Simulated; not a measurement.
# Si3Ge2H10 (singlet): relaxing a cheap start

Where does this start of Si3Ge2H10 (singlet) end when it is relaxed?

Method: RKS PBE0/def2-SVP; program: unnamed code, Gaussian basis.

1 further run of the same task is left out (it didn't finish).

## (1) The system as given

15 atoms, charge 0, spin multiplicity 1.

Atoms are counted from 1 here; the program's logs count them from 0.

Bond lengths: Si1–Si2 2.340 Å, Si1–Ge5 2.369 Å, Si1–H6 1.466 Å, Si1–H7 1.469 Å, Si2–Ge3 2.369 Å, Si2–H8 1.469 Å, Si2–H9 1.466 Å, Ge3–Si4 2.359 Å, Ge3–H10 1.516 Å, Ge3–H11 1.515 Å, Si4–Ge5 2.359 Å, Si4–H12 1.464 Å, Si4–H13 1.463 Å, Ge5–H14 1.516 Å, Ge5–H15 1.515 Å. Angles: Si2–Si1–Ge5 105.6°, Si2–Si1–H6 113.6°, Si2–Si1–H7 111.4°, Ge5–Si1–H6 111.5°, Ge5–Si1–H7 109.1°, H6–Si1–H7 105.7°, Si1–Si2–Ge3 105.5°, Si1–Si2–H8 111.4°, Si1–Si2–H9 113.6°, Ge3–Si2–H8 109.1°, Ge3–Si2–H9 111.6°, H8–Si2–H9 105.7°, Si2–Ge3–Si4 111.7°, Si2–Ge3–H10 110.5°, Si2–Ge3–H11 112.5°, Si4–Ge3–H10 110.3°, Si4–Ge3–H11 112.2°, H10–Ge3–H11 99.0° and more.

As a file:

```xyz
15

Si   -1.7993    0.8151    0.4797
Si   -0.5652   -0.6248    1.8500
Ge    1.5355   -0.8719    0.7825
Si    1.4731   -0.1215   -1.4530
Ge   -0.6904    0.8060   -1.6138
H    -3.2073    0.4304    0.3432
H    -1.8110    2.1839    1.0124
H    -1.2059   -1.9418    1.9595
H    -0.4166   -0.1402    3.2256
H     2.6131   -0.1358    1.5541
H     2.0816   -2.2807    0.8978
H     1.6669   -1.2210   -2.3993
H     2.5117    0.8729   -1.7250
H    -1.5086    0.0562   -2.6461
H    -0.6776    2.1732   -2.2675
```

The start is a generated structure. Sticks and bond lists go by distance. No spin-orbit coupling is included. 

## (2) The run

The input, in.yaml:

```yaml
crystal:
  periodic: [false, false, false]
  atoms:
    - {symbol: Si, position_ang: [-1.799270, 0.815140, 0.479660]}
    - {symbol: Si, position_ang: [-0.565210, -0.624810, 1.849990]}
    - {symbol: Ge, position_ang: [1.535480, -0.871890, 0.782520]}
    - {symbol: Si, position_ang: [1.473070, -0.121460, -1.452970]}
    - {symbol: Ge, position_ang: [-0.690370, 0.806040, -1.613750]}
    - {symbol: H, position_ang: [-3.207340, 0.430410, 0.343230]}
    - {symbol: H, position_ang: [-1.810970, 2.183870, 1.012400]}
    - {symbol: H, position_ang: [-1.205940, -1.941840, 1.959490]}
    - {symbol: H, position_ang: [-0.416630, -0.140230, 3.225560]}
    - {symbol: H, position_ang: [2.613120, -0.135850, 1.554090]}
    - {symbol: H, position_ang: [2.081630, -2.280710, 0.897780]}
    - {symbol: H, position_ang: [1.666880, -1.221020, -2.399310]}
    - {symbol: H, position_ang: [2.511730, 0.872900, -1.725010]}
    - {symbol: H, position_ang: [-1.508580, 0.056240, -2.646140]}
    - {symbol: H, position_ang: [-0.677600, 2.173200, -2.267530]}
basis:
  gaussian: {orbitals: def2-SVP}
hamiltonian: {xc: pbe0}
relax: {f_tol: 0.01, max_steps: 150}
```

Run with:

```bash
$ dft run in.yaml --threads 1 --pin off --events-out ev --progress --plain --max-ram 24576MiB --backend cuda --devices 0, --max-vram 18GiB
```

The program printed:

```text
Functional definition: PBE0
  name "PBE0"
  cite "Adamo & Barone, J. Chem. Phys. 110, 6158 (1999) doi:10.1063/1.478522"
  cite "Perdew, Burke & Ernzerhof, Phys. Rev. Lett. 77, 3865 (1996) doi:10.1103/PhysRevLett.77.3865"
  parent pbe
  parameter a = 0.25
  parameter kappa = 0.804
  parameter beta = 0.06672455060314922
  exchange = (1 - a)*pbe_x(kappa = kappa, mu = beta*pi^2/3) + a*exact_x
  correlation = pbe_c(beta = beta)
1743 factors; integrals over basis functions are off by at most 5.0e-4 eV
mean field evaluation 1: about -136786.1297 eV, gradient 2.0e1 eV
mean field evaluation 2: about -136786.4896 eV, gradient 1.7e1 eV
mean field evaluation 4: about -136786.8098 eV, gradient 3.9e-1 eV
mean field evaluation 8: about -136786.8069 eV, gradient 2.4e-2 eV
mean field -136786.80689910 eV, -5026.8224361143 hartree, gradient 5.0e-5 eV, S^2 0.000000; 0 other end points of the search recorded, 0 dependent functions left out
the calculation of the forces begins
reference -136786.80693491 eV, -5026.8224374301 hartree; 58, 58 occupied and 110, 110 virtual orbitals, 1743 factors
relax step   1: F+E_penalty+E_count = -136786.80689910 eV  Δ(F+E_penalty+E_count) = +0.000e0 eV  max|allowed force component| = 6.229e-1 eV/Å  Δτ_max = 0.0000 Å  (23 SCF iters, accepted)
these checks for a lower state are left out or cut short: starts, cluster_reference, orbital_swaps, neighbouring_geometries, increment
1743 factors; integrals over basis functions are off by at most 5.2e-4 eV
mean field evaluation 16: about -136786.9904 eV, gradient 2.0e-1 eV
mean field -136786.98449186 eV, -5026.8289625278 hartree, gradient 1.1e-5 eV, S^2 0.000000; 0 other end points of the search recorded, 0 dependent functions left out
the calculation of the forces begins
reference -136786.98452768 eV, -5026.8289638441 hartree; 58, 58 occupied and 110, 110 virtual orbitals, 1743 factors
relax step   2: F+E_penalty+E_count = -136786.98449186 eV  Δ(F+E_penalty+E_count) = -1.776e-1 eV  max|allowed force component| = 2.338e-1 eV/Å  Δτ_max = 0.1527 Å  (25 SCF iters, accepted)
these checks for a lower state are left out or cut short: starts, cluster_reference, orbital_swaps, neighbouring_geometries, increment
1743 factors; integrals over basis functions are off by at most 5.4e-4 eV
mean field -136787.03131571 eV, -5026.8306832723 hartree, gradient 3.0e-5 eV, S^2 0.000000; 0 other end points of the search recorded, 0 dependent functions left out
the calculation of the forces begins
reference -136787.03135164 eV, -5026.8306845928 hartree; 58, 58 occupied and 110, 110 virtual orbitals, 1743 factors
relax step   3: F+E_penalty+E_count = -136787.03131571 eV  Δ(F+E_penalty+E_count) = -4.682e-2 eV  max|allowed force component| = 8.859e-2 eV/Å  Δτ_max = 0.0992 Å  (22 SCF iters, accepted)
these checks for a lower state are left out or cut short: starts, cluster_reference, orbital_swaps, neighbouring_geometries, increment
1743 factors; integrals over basis functions are off by at most 5.5e-4 eV
mean field -136787.03506155 eV, -5026.8308209294 hartree, gradient 1.4e-5 eV, S^2 0.000000; 0 other end points of the search recorded, 0 dependent functions left out
the calculation of the forces begins
reference -136787.03509748 eV, -5026.8308222500 hartree; 58, 58 occupied and 110, 110 virtual orbitals, 1743 factors
relax step   4: F+E_penalty+E_count = -136787.03506155 eV  Δ(F+E_penalty+E_count) = -3.746e-3 eV  max|allowed force component| = 1.549e-2 eV/Å  Δτ_max = 0.0195 Å  (23 SCF iters, accepted)
these checks for a lower state are left out or cut short: starts, cluster_reference, orbital_swaps, neighbouring_geometries, increment
1743 factors; integrals over basis functions are off by at most 5.8e-4 eV
mean field evaluation 32: about -136787.0245 eV, gradient 2.6e0 eV
mean field -136787.04112344 eV, -5026.8310436998 hartree, gradient 1.1e-5 eV, S^2 0.000000; 0 other end points of the search recorded, 0 dependent functions left out
the calculation of the forces begins
reference -136787.04115953 eV, -5026.8310450261 hartree; 58, 58 occupied and 110, 110 virtual orbitals, 1743 factors
relax step   5: F+E_penalty+E_count = -136787.04112344 eV  Δ(F+E_penalty+E_count) = -6.062e-3 eV  max|allowed force component| = 1.352e-2 eV/Å  Δτ_max = 0.0859 Å  (22 SCF iters, accepted)
these checks for a lower state are left out or cut short: starts, cluster_reference, orbital_swaps, neighbouring_geometries, increment
1743 factors; integrals over basis functions are off by at most 6.7e-4 eV
mean field -136787.05081916 eV, -5026.8314000111 hartree, gradient 1.4e-5 eV, S^2 0.000000; 0 other end points of the search recorded, 0 dependent functions left out
the calculation of the forces begins
reference -136787.05085578 eV, -5026.8314013566 hartree; 58, 58 occupied and 110, 110 virtual orbitals, 1743 factors
relax step   6: F+E_penalty+E_count = -136787.05081916 eV  Δ(F+E_penalty+E_count) = -9.696e-3 eV  max|allowed force component| = 1.582e-1 eV/Å  Δτ_max = 0.1950 Å  (24 SCF iters, accepted)
these checks for a lower state are left out or cut short: starts, cluster_reference, orbital_swaps, neighbouring_geometries, increment
1743 factors; integrals over basis functions are off by at most 6.9e-4 eV
mean field -136787.05444477 eV, -5026.8315332499 hartree, gradient 2.3e-5 eV, S^2 0.000000; 0 other end points of the search recorded, 0 dependent functions left out
the calculation of the forces begins
reference -136787.05448146 eV, -5026.8315345979 hartree; 58, 58 occupied and 110, 110 virtual orbitals, 1743 factors
relax step   7: F+E_penalty+E_count = -136787.05444477 eV  Δ(F+E_penalty+E_count) = -3.626e-3 eV  max|allowed force component| = 1.630e-1 eV/Å  Δτ_max = 0.0691 Å  (21 SCF iters, accepted)
these checks for a lower state are left out or cut short: starts, cluster_reference, orbital_swaps, neighbouring_geometries, increment
1743 factors; integrals over basis functions are off by at most 7.1e-4 eV
mean field -136787.06057179 eV, -5026.8317584136 hartree, gradient 3.0e-5 eV, S^2 0.000000; 0 other end points of the search recorded, 0 dependent functions left out
the calculation of the forces begins
reference -136787.06060853 eV, -5026.8317597639 hartree; 58, 58 occupied and 110, 110 virtual orbitals, 1743 factors
relax step   8: F+E_penalty+E_count = -136787.06057179 eV  Δ(F+E_penalty+E_count) = -6.127e-3 eV  max|allowed force component| = 1.507e-1 eV/Å  Δτ_max = 0.1337 Å  (22 SCF iters, accepted)
these checks for a lower state are left out or cut short: starts, cluster_reference, orbital_swaps, neighbouring_geometries, increment
1743 factors; integrals over basis functions are off by at most 7.2e-4 eV
mean field -136787.05918990 eV, -5026.8317076300 hartree, gradient 3.2e-5 eV, S^2 0.000000; 0 other end points of the search recorded, 0 dependent functions left out
the calculation of the forces begins
reference -136787.05922662 eV, -5026.8317089795 hartree; 58, 58 occupied and 110, 110 virtual orbitals, 1743 factors
relax step   9: F+E_penalty+E_count = -136787.05918990 eV  Δ(F+E_penalty+E_count) = +1.382e-3 eV  max|allowed force component| = 1.822e-1 eV/Å  Δτ_max = 0.1362 Å  (22 SCF iters, rejected (line search))
these checks for a lower state are left out or cut short: starts, cluster_reference, orbital_swaps, neighbouring_geometries, increment
1743 factors; integrals over basis functions are off by at most 7.0e-4 eV
mean field -136787.06469593 eV, -5026.8319099731 hartree, gradient 2.3e-5 eV, S^2 0.000000; 0 other end points of the search recorded, 0 dependent functions left out
the calculation of the forces begins
reference -136787.06473266 eV, -5026.8319113226 hartree; 58, 58 occupied and 110, 110 virtual orbitals, 1743 factors
relax step  10: F+E_penalty+E_count = -136787.06469593 eV  Δ(F+E_penalty+E_count) = -4.124e-3 eV  max|allowed force component| = 7.715e-2 eV/Å  Δτ_max = 0.0664 Å  (22 SCF iters, accepted)
these checks for a lower state are left out or cut short: starts, cluster_reference, orbital_swaps, neighbouring_geometries, increment
1743 factors; integrals over basis functions are off by at most 6.9e-4 eV
mean field evaluation 64: about -136787.0376 eV, gradient 3.7e0 eV
mean field -136787.06231978 eV, -5026.8318226510 hartree, gradient 1.7e-5 eV, S^2 0.000000; 0 other end points of the search recorded, 0 dependent functions left out
the calculation of the forces begins
reference -136787.06235646 eV, -5026.8318239990 hartree; 58, 58 occupied and 110, 110 virtual orbitals, 1743 factors
relax step  11: F+E_penalty+E_count = -136787.06231978 eV  Δ(F+E_penalty+E_count) = +2.376e-3 eV  max|allowed force component| = 5.784e-2 eV/Å  Δτ_max = 0.0978 Å  (22 SCF iters, rejected (line search))
these checks for a lower state are left out or cut short: starts, cluster_reference, orbital_swaps, neighbouring_geometries, increment
1743 factors; integrals over basis functions are off by at most 7.0e-4 eV
mean field -136787.06686854 eV, -5026.8319898150 hartree, gradient 2.0e-5 eV, S^2 0.000000; 0 other end points of the search recorded, 0 dependent functions left out
the calculation of the forces begins
reference -136787.06690524 eV, -5026.8319911634 hartree; 58, 58 occupied and 110, 110 virtual orbitals, 1743 factors
relax step  12: F+E_penalty+E_count = -136787.06686854 eV  Δ(F+E_penalty+E_count) = -2.173e-3 eV  max|allowed force component| = 2.591e-2 eV/Å  Δτ_max = 0.0474 Å  (22 SCF iters, accepted)
these checks for a lower state are left out or cut short: starts, cluster_reference, orbital_swaps, neighbouring_geometries, increment
1743 factors; integrals over basis functions are off by at most 7.0e-4 eV
mean field -136787.06701216 eV, -5026.8319950928 hartree, gradient 1.1e-5 eV, S^2 0.000000; 0 other end points of the search recorded, 0 dependent functions left out
the calculation of the forces begins
reference -136787.06704885 eV, -5026.8319964412 hartree; 58, 58 occupied and 110, 110 virtual orbitals, 1743 factors
relax step  13: F+E_penalty+E_count = -136787.06701216 eV  Δ(F+E_penalty+E_count) = -1.436e-4 eV  max|allowed force component| = 1.572e-2 eV/Å  Δτ_max = 0.0239 Å  (22 SCF iters, accepted)
these checks for a lower state are left out or cut short: starts, cluster_reference, orbital_swaps, neighbouring_geometries, increment
1743 factors; integrals over basis functions are off by at most 7.0e-4 eV
mean field -136787.06712157 eV, -5026.8319991133 hartree, gradient 6.4e-5 eV, S^2 0.000000; 0 other end points of the search recorded, 0 dependent functions left out
the calculation of the forces begins
reference -136787.06715825 eV, -5026.8320004615 hartree; 58, 58 occupied and 110, 110 virtual orbitals, 1743 factors
relax step  14: F+E_penalty+E_count = -136787.06712157 eV  Δ(F+E_penalty+E_count) = -1.094e-4 eV  max|allowed force component| = 1.112e-2 eV/Å  Δτ_max = 0.0046 Å  (18 SCF iters, accepted)
these checks for a lower state are left out or cut short: starts, cluster_reference, orbital_swaps, neighbouring_geometries, increment
1743 factors; integrals over basis functions are off by at most 7.0e-4 eV
mean field -136787.06715412 eV, -5026.8320003097 hartree, gradient 4.7e-5 eV, S^2 0.000000; 0 other end points of the search recorded, 0 dependent functions left out
the calculation of the forces begins
reference -136787.06719080 eV, -5026.8320016577 hartree; 58, 58 occupied and 110, 110 virtual orbitals, 1743 factors
relax step  15: F+E_penalty+E_count = -136787.06715412 eV  Δ(F+E_penalty+E_count) = -3.255e-5 eV  max|allowed force component| = 1.010e-3 eV/Å  Δτ_max = 0.0030 Å  (18 SCF iters, accepted)
1743 factors; integrals over basis functions are off by at most 7.0e-4 eV
mean field evaluation 96: about -136787.0672 eV, gradient 2.3e-2 eV
mean field -136787.06715412 eV, -5026.8320003097 hartree, gradient 4.7e-5 eV, S^2 0.000000; 1 other end points of the search recorded, 0 dependent functions left out
the calculation of the forces begins
reference -136787.06719080 eV, -5026.8320016577 hartree; 58, 58 occupied and 110, 110 virtual orbitals, 1743 factors
Total energy: -136787.06719080 eV, -5026.8320016577 hartree
Atom 0 at    -1.649257     0.976993     0.542631 Å, force     0.000620    -0.000809     0.000054 eV/Å
Atom 1 at    -0.638914    -0.794856     1.711418 Å, force     0.000021     0.000768    -0.000679 eV/Å
Atom 2 at     1.613254    -0.774791     0.891133 Å, force     0.000333    -0.000370    -0.000127 eV/Å
Atom 3 at     1.433702    -0.120407    -1.414535 Å, force    -0.001010     0.000042     0.000946 eV/Å
Atom 4 at    -0.803528     0.715897    -1.685166 Å, force     0.000170     0.000304    -0.000302 eV/Å
Atom 5 at    -3.143792     0.962022     0.601232 Å, force    -0.000457     0.000265     0.000282 eV/Å
Atom 6 at    -1.154404     2.275255     1.102685 Å, force     0.000347    -0.000053    -0.000242 eV/Å
Atom 7 at    -1.292897    -2.080944     1.308541 Å, force     0.000236    -0.000006    -0.000359 eV/Å
Atom 8 at    -0.716544    -0.656485     3.198734 Å, force    -0.000314    -0.000184     0.000452 eV/Å
Atom 9 at     2.425071     0.287302     1.661655 Å, force    -0.000120     0.000096     0.000104 eV/Å
Atom 10 at     2.317455    -2.134882     1.060288 Å, force    -0.000395     0.000495    -0.000085 eV/Å
Atom 11 at     1.667813    -1.291179    -2.316233 Å, force     0.000235    -0.000349    -0.000326 eV/Å
Atom 12 at     2.438850     0.938961    -1.739960 Å, force     0.000406     0.000350    -0.000275 eV/Å
Atom 13 at    -1.653874    -0.332373    -2.432650 Å, force    -0.000099    -0.000084     0.000133 eV/Å
Atom 14 at    -0.842936     2.029477    -2.489762 Å, force     0.000025    -0.000466     0.000423 eV/Å
Dipole moment:    -0.003508     0.000143     0.003790 e Å
```

It took 42 s on 1 × NVIDIA H100 80GB HBM3 with 1 thread of AMD EPYC 7R13 (Zen 3), shared host; peak host memory 0.95 GiB.

Step by step: (the energy doesn't fall at every step)

```tsv
step	energy from step 1 (eV)	largest force component (eV/Å)
1	0.0000	0.6229
2	-0.1776	0.2338
3	-0.2244	0.0886
4	-0.2282	0.0155
5	-0.2342	0.0135
6	-0.2439	0.1582
7	-0.2475	0.1630
8	-0.2537	0.1507
9	-0.2523	0.1822
10	-0.2578	0.0771
11	-0.2554	0.0578
12	-0.2600	0.0259
13	-0.2601	0.0157
14	-0.2602	0.0111
15	-0.2603	0.0010
```

Close pairs (by a distance rule), those that changed most:

```tsv
bond	before (Å)	after (Å)	change (Å)
Ge3–Si4	2.359	2.403	+0.045
Si4–Ge5	2.359	2.404	+0.044
Si4–H13	1.463	1.496	+0.033
Si4–H12	1.464	1.496	+0.033
Si2–H9	1.466	1.496	+0.030
Si1–H6	1.466	1.496	+0.030
Si2–H8	1.469	1.498	+0.029
Si1–H7	1.469	1.498	+0.029
```

Mulliken charges at the end point, from the report:

Si1 0.04; Si2 0.04; Ge3 0.05; Si4 0.06; Ge5 0.05; H6 -0.02; H7 -0.02; H8 -0.02; H9 -0.02; H10 -0.03; H11 -0.02; H12 -0.02; H13 -0.02; H14 -0.03; H15 -0.02

At the end: Bond lengths: Si1–Si2 2.351 Å, Si1–Ge5 2.397 Å, Si1–H6 1.496 Å, Si1–H7 1.498 Å, Si2–Ge3 2.397 Å, Si2–H8 1.498 Å, Si2–H9 1.496 Å, Ge3–Si4 2.403 Å, Ge3–H10 1.543 Å, Ge3–H11 1.541 Å, Si4–Ge5 2.404 Å, Si4–H12 1.496 Å, Si4–H13 1.496 Å, Ge5–H14 1.543 Å, Ge5–H15 1.541 Å. Angles: Si2–Si1–Ge5 103.2°, Si2–Si1–H6 113.7°, Si2–Si1–H7 109.0°, Ge5–Si1–H6 112.8°, Ge5–Si1–H7 109.0°, H6–Si1–H7 108.9°, Si1–Si2–Ge3 103.1°, Si1–Si2–H8 109.0°, Si1–Si2–H9 113.7°, Ge3–Si2–H8 109.0°, Ge3–Si2–H9 112.8°, H8–Si2–H9 108.9°, Si2–Ge3–Si4 105.1°, Si2–Ge3–H10 109.2°, Si2–Ge3–H11 112.6°, Si4–Ge3–H10 109.3°, Si4–Ge3–H11 112.3°, H10–Ge3–H11 108.2° and more.

## (3) Outcome

| quantity | value |
| --- | --- |
| steps | 15 |
| energy gained | 0.260 eV |
| shift from the start (rms) | 0.403 Å |
| total energy | -136787.0672 eV |
| dipole moment | 0.02 D |

The bonds of the start are those of the end. Ge3–Si4 went from 2.359 to 2.403 Å. No vibrations were run, so this is a stationary point, not a proven minimum, and this spin need not be the ground state's.
